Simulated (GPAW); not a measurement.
# MgSi (P4/mmm) in GPAW: settings compared, part 2 of 2

GPAW 26.7.0.

## (3) Phonons, PBE

Contents of run.py:

```python
import json
import numpy as np
from ase import Atoms
from ase.constraints import FixSymmetry
from ase.filters import FrechetCellFilter
from ase.io import read, write
from ase.optimize import BFGS
from phonopy import Phonopy
from phonopy.structure.atoms import PhonopyAtoms
from gpaw import GPAW, PW

atoms = read('POSCAR')

calc = GPAW(mode=PW(800),
            xc='PBE',
            kpts={'size': (7, 7, 5), 'gamma': True},
            occupations={'name': 'fermi-dirac', 'width': 0.05},
            nbands=15,
            convergence={'density': 1e-06, 'eigenstates': 1e-09},
            maxiter=150,
            txt='gpaw.txt')
atoms.calc = calc
atoms.set_constraint(FixSymmetry(atoms))
BFGS(FrechetCellFilter(atoms), trajectory='relax.traj', logfile='-').run(fmax=0.005, steps=40)
atoms.set_constraint()
energy = atoms.get_potential_energy()
forces = atoms.get_forces()
stress = atoms.get_stress()
calc.write('gs.gpw')
write('result.traj', atoms)
print('Cell:', atoms.cell.cellpar().round(4))
print(atoms.get_scaled_positions().round(5))

def force_constants(scale):
    unit = PhonopyAtoms(symbols=atoms.get_chemical_symbols(), cell=atoms.cell[:] * scale**(1 / 3),
                        scaled_positions=atoms.get_scaled_positions())
    ph = Phonopy(unit, supercell_matrix=np.diag([1, 1, 1]), primitive_matrix=np.eye(3), symprec=1e-4)
    ph.generate_displacements(distance=0.03)
    forces = []
    for i, sc in enumerate(ph.supercells_with_displacements):
        a = Atoms(sc.symbols, cell=sc.cell, scaled_positions=sc.scaled_positions, pbc=True)
        c = GPAW(mode=PW(680),
                 xc='PBE',
                 kpts={'size': (7, 7, 5), 'gamma': True},
                 occupations={'name': 'fermi-dirac', 'width': 0.05},
                 nbands=15,
                 convergence={'density': 1e-06, 'eigenstates': 1e-09},
                 maxiter=150,
                 txt=f'disp-{scale:.3f}-{i:02d}.txt')
        a.calc = c
        f = a.get_forces()
        forces.append(f - f.mean(axis=0))
        print(f'displacement {i}: drift', f.mean(axis=0).round(5), flush=True)
    ph.forces = forces
    ph.produce_force_constants()
    ph.symmetrize_force_constants()
    return ph

qpoints = [[0.0, 0.0, 0.0]]
results = {}
for scale in [1.0]:
    ph = force_constants(scale)
    ph.run_qpoints(qpoints)
    nu = ph.qpoints.frequencies * 33.35641  # THz to cm^-1
    results[f'{scale:.3f}'] = nu.tolist()
    for qp, f in zip(qpoints, nu):
        print(scale, np.round(qp, 4), f.round(2))
json.dump(results, open('phonons.json', 'w'))
```

Contents of POSCAR:

```
MgSi
1.0
    2.9083940000      0.0000000000      0.0000000000
    0.0000000000      2.9083940000      0.0000000000
    0.0000000000      0.0000000000      4.1034270000
Si Mg
1 1
Direct
    0.5000000000      0.5000000000      0.5000000000
    0.0000000000      0.0000000000      0.0000000000
```

Potentials or basis: GPAW PAW data sets (gpaw-data 1.2.1), pw.

Launch:

```sh
> OMP_NUM_THREADS=1 python run.py
```

gpaw.txt:

```text
__  _  _
 | _ |_)|_||  |
 |__||  | ||/\| - 26.7.0

Input parameters:
  mode=PW(ecut=800.0),
  convergence={'density': 1e-06, 'eigenstates': 1e-09},
  kpts=MonkhorstPack(size=(7, 7, 5), gamma=True),
  maxiter=150,
  nbands=15,
  occupations=Occupations(name='fermi-dirac', width=0.05),
  xc=XC(name='PBE')

Diagonalizing LCAO Hamiltonian
Converting LCAO to pw mode
   .------.
  /|      |
 * |      |
 | | Si   |
 | |      |
 | .------.
 |/      /
 Mg-----*

Atoms  # Å, Bohr magnetons
|   | symbol |         x |         y |        z |    initial magnetic moments |
|---|--------|-----------|-----------|----------|-----------------------------|
| 0 |     Si |  1.454197 |  1.454197 | 2.051713 | ( 0.0000,  0.0000,  0.0000) |
| 1 |     Mg | -0.000000 | -0.000000 | 0.000000 | ( 0.0000,  0.0000,  0.0000) |

Unit cell  # Å
| periodic |        x |        y |        z |  lengths |    angles |
|----------|----------|----------|----------|----------|-----------|
|      yes | 2.908394 | 0.000000 | 0.000000 | 2.908394 | 90.000000 |
|      yes | 0.000000 | 2.908394 | 0.000000 | 2.908394 | 90.000000 |
|      yes | 0.000000 | 0.000000 | 4.103427 | 4.103427 | 90.000000 |

Number of symmetries: 16
Symmetry operations  # r_c * U_cc + t_c -> r_c
|    | kind |            matrix            |
|----|------|------------------------------|
|  0 |  E   |  1, 0, 0,  0, 1, 0,  0, 0, 1 |
|  1 |  σ   |  1, 0, 0,  0, 1, 0,  0, 0,-1 |
|  2 |  σ   |  1, 0, 0,  0,-1, 0,  0, 0, 1 |
|  3 |  C2  |  1, 0, 0,  0,-1, 0,  0, 0,-1 |
|  4 |  σ   |  0, 1, 0,  1, 0, 0,  0, 0, 1 |
|  5 |  C2  |  0, 1, 0,  1, 0, 0,  0, 0,-1 |
|  6 |  C4  |  0, 1, 0, -1, 0, 0,  0, 0, 1 |
|  7 |  S4  |  0, 1, 0, -1, 0, 0,  0, 0,-1 |
|  8 |  C4  |  0,-1, 0,  1, 0, 0,  0, 0, 1 |
[... 189 lines left out ...]
No gap
No difference between direct/indirect transitions

Stress tensor  # eV/Ang^3
|        x |        y |         z |
|----------|----------|-----------|
| 0.010554 | 0.000000 |  0.000000 |
| 0.000000 | 0.010554 |  0.000000 |
| 0.000000 | 0.000000 | -0.008397 |

[... 745 lines left out ...]
|  6 |  C4  |  0, 1, 0, -1, 0, 0,  0, 0, 1 |
|  7 |  S4  |  0, 1, 0, -1, 0, 0,  0, 0,-1 |
|  8 |  C4  |  0,-1, 0,  1, 0, 0,  0, 0, 1 |
[... 188 lines left out ...]
Stress tensor  # eV/Ang^3
|        x |        y |        z |
|----------|----------|----------|
| 0.000350 | 0.000000 | 0.000000 |
| 0.000000 | 0.000350 | 0.000000 |
| 0.000000 | 0.000000 | 0.000820 |

Forces  # eV/Ang
|       x |       y |       z |
|---------|---------|---------|
| 0.00000 | 0.00000 | 0.00000 |  # Si   0
| 0.00000 | 0.00000 | 0.00000 |  # Mg   1

Interpolating wave functions to new cell

           Si

       Mg

Atoms  # Å, Bohr magnetons
|   | symbol |         x |         y |        z |    initial magnetic moments |
|---|--------|-----------|-----------|----------|-----------------------------|
| 0 |     Si |  1.439273 |  1.439273 | 2.067022 | ( 0.0000,  0.0000,  0.0000) |
| 1 |     Mg | -0.000000 | -0.000000 | 0.000000 | ( 0.0000,  0.0000,  0.0000) |

Unit cell  # Å
| periodic |         x |         y |         z |  lengths |    angles |
|----------|-----------|-----------|-----------|----------|-----------|
|      yes |  2.878546 | -0.000000 |  0.000000 | 2.878546 | 90.000000 |
|      yes |  0.000000 |  2.878546 | -0.000000 | 2.878546 | 90.000000 |
|      yes | -0.000000 | -0.000000 |  4.134044 | 4.134044 | 90.000000 |

Number of symmetries: 16
Symmetry operations  # r_c * U_cc + t_c -> r_c
|    | kind |            matrix            |
|----|------|------------------------------|
|  0 |  E   |  1, 0, 0,  0, 1, 0,  0, 0, 1 |
|  1 |  σ   |  1, 0, 0,  0, 1, 0,  0, 0,-1 |
|  2 |  σ   |  1, 0, 0,  0,-1, 0,  0, 0, 1 |
|  3 |  C2  |  1, 0, 0,  0,-1, 0,  0, 0,-1 |
|  4 |  σ   |  0, 1, 0,  1, 0, 0,  0, 0, 1 |
|  5 |  C2  |  0, 1, 0,  1, 0, 0,  0, 0,-1 |
|  6 |  C4  |  0, 1, 0, -1, 0, 0,  0, 0, 1 |
|  7 |  S4  |  0, 1, 0, -1, 0, 0,  0, 0,-1 |
|  8 |  C4  |  0,-1, 0,  1, 0, 0,  0, 0, 1 |
[... 208 lines left out ...]
Atoms  # Å, Bohr magnetons
|   | symbol |         x |         y |        z |    initial magnetic moments |
|---|--------|-----------|-----------|----------|-----------------------------|
| 0 |     Si |  1.439093 |  1.439093 | 2.066428 | ( 0.0000,  0.0000,  0.0000) |
| 1 |     Mg | -0.000000 | -0.000000 | 0.000000 | ( 0.0000,  0.0000,  0.0000) |

Unit cell  # Å
| periodic |         x |         y |         z |  lengths |    angles |
|----------|-----------|-----------|-----------|----------|-----------|
|      yes |  2.878186 | -0.000000 | -0.000000 | 2.878186 | 90.000000 |
|      yes |  0.000000 |  2.878186 | -0.000000 | 2.878186 | 90.000000 |
|      yes | -0.000000 | -0.000000 |  4.132857 | 4.132857 | 90.000000 |

Number of symmetries: 16
Symmetry operations  # r_c * U_cc + t_c -> r_c
|    | kind |            matrix            |
|----|------|------------------------------|
|  0 |  E   |  1, 0, 0,  0, 1, 0,  0, 0, 1 |
|  1 |  σ   |  1, 0, 0,  0, 1, 0,  0, 0,-1 |
|  2 |  σ   |  1, 0, 0,  0,-1, 0,  0, 0, 1 |
|  3 |  C2  |  1, 0, 0,  0,-1, 0,  0, 0,-1 |
|  4 |  σ   |  0, 1, 0,  1, 0, 0,  0, 0, 1 |
|  5 |  C2  |  0, 1, 0,  1, 0, 0,  0, 0,-1 |
|  6 |  C4  |  0, 1, 0, -1, 0, 0,  0, 0, 1 |
|  7 |  S4  |  0, 1, 0, -1, 0, 0,  0, 0,-1 |
|  8 |  C4  |  0,-1, 0,  1, 0, 0,  0, 0, 1 |
[... 186 lines left out ...]
No gap
No difference between direct/indirect transitions

Stress tensor  # eV/Ang^3
|         x |         y |        z |
|-----------|-----------|----------|
| -0.000070 |  0.000000 | 0.000000 |
|  0.000000 | -0.000070 | 0.000000 |
|  0.000000 |  0.000000 | 0.000243 |

Forces  # eV/Ang
|        x |        y |       z |
|----------|----------|---------|
|  0.00000 |  0.00000 | 0.00000 |  # Si   0
| -0.00000 | -0.00000 | 0.00000 |  # Mg   1

# Writing to gs.gpw (mode='')
```

stdout:

```text
Step          Energy          fmax
BFGS:    0       -6.872676        0.183167
BFGS:    1       -6.873873        0.164842
BFGS:    2       -6.877379        0.071735
BFGS:    3       -6.877786        0.012481
BFGS:    4       -6.877794        0.014057
BFGS:    5       -6.877800        0.010915
BFGS:    6       -6.877804        0.004163
Cell: [ 2.8782  2.8782  4.1329 90.     90.     90.    ]
[[0.5 0.5 0.5]
 [1.  1.  0. ]]
displacement 0: drift [0. 0. 0.]
displacement 1: drift [ 0. -0.  0.]
1.0 [0. 0. 0.] [ -0.     0.     0.   186.59 186.59 299.92]
```

disp-1.000-00.txt:

```text
__  _  _
 | _ |_)|_||  |
 |__||  | ||/\| - 26.7.0

Input parameters:
  mode=PW(ecut=680.0),
  convergence={'density': 1e-06, 'eigenstates': 1e-09},
  kpts=MonkhorstPack(size=(7, 7, 5), gamma=True),
  maxiter=150,
  nbands=15,
  occupations=Occupations(name='fermi-dirac', width=0.05),
  xc=XC(name='PBE')

[... 198 lines left out ...]
|          6 |         5.413 |     2.000 |
|          7 |        11.141 |     0.000 |
|          8 |        11.141 |     0.000 |
|          9 |        12.117 |     0.000 |
|         10 |        15.251 |     0.000 |
|         11 |        19.197 |     0.000 |
|         12 |        19.198 |     0.000 |
|         13 |        19.498 |     0.000 |
|         14 |        20.482 |     0.000 |

No gap
No difference between direct/indirect transitions

Forces  # eV/Ang
|        x |        y |        z |
|----------|----------|----------|
| -0.02860 |  0.00000 | -0.10610 |  # Si   0
|  0.02860 | -0.00000 |  0.10611 |  # Mg   1
```

What came out:

```yaml
Free_energy: -6.8778 eV
Relaxed_volume: 17.12 Å³/atom
Relaxed_cell: a = 2.878 Å, b = 2.878 Å, c = 4.133 Å, α = 90.00°, β = 90.00°, γ = 90.00°
Space_group_after_relaxing_to_0.05_Å: P4/mmm (No. 123)
Pressure_after_relaxing: 0.0 GPa
Band_gap_on_the_k_mesh: none (metal or under the smearing width)
Highest_phonon_frequency_at_Γ: 300 cm⁻¹
```

Final structure:
```
Si Mg
1.0
     2.87819    0.00000    0.00000
     0.00000    2.87819    0.00000
     0.00000    0.00000    4.13286
Si Mg
1 1
Direct
  0.50000 0.50000 0.50000
  0.00000 0.00000 0.00000
```

Phonon frequencies in cm⁻¹ (negative: imaginary):
```
              q point        frequencies
(0.000, 0.000, 0.000)  0 0 0 187 187 300
```

Caveat: the cutoff is short for stress and forces, so pressures can be off by a GPa or more.
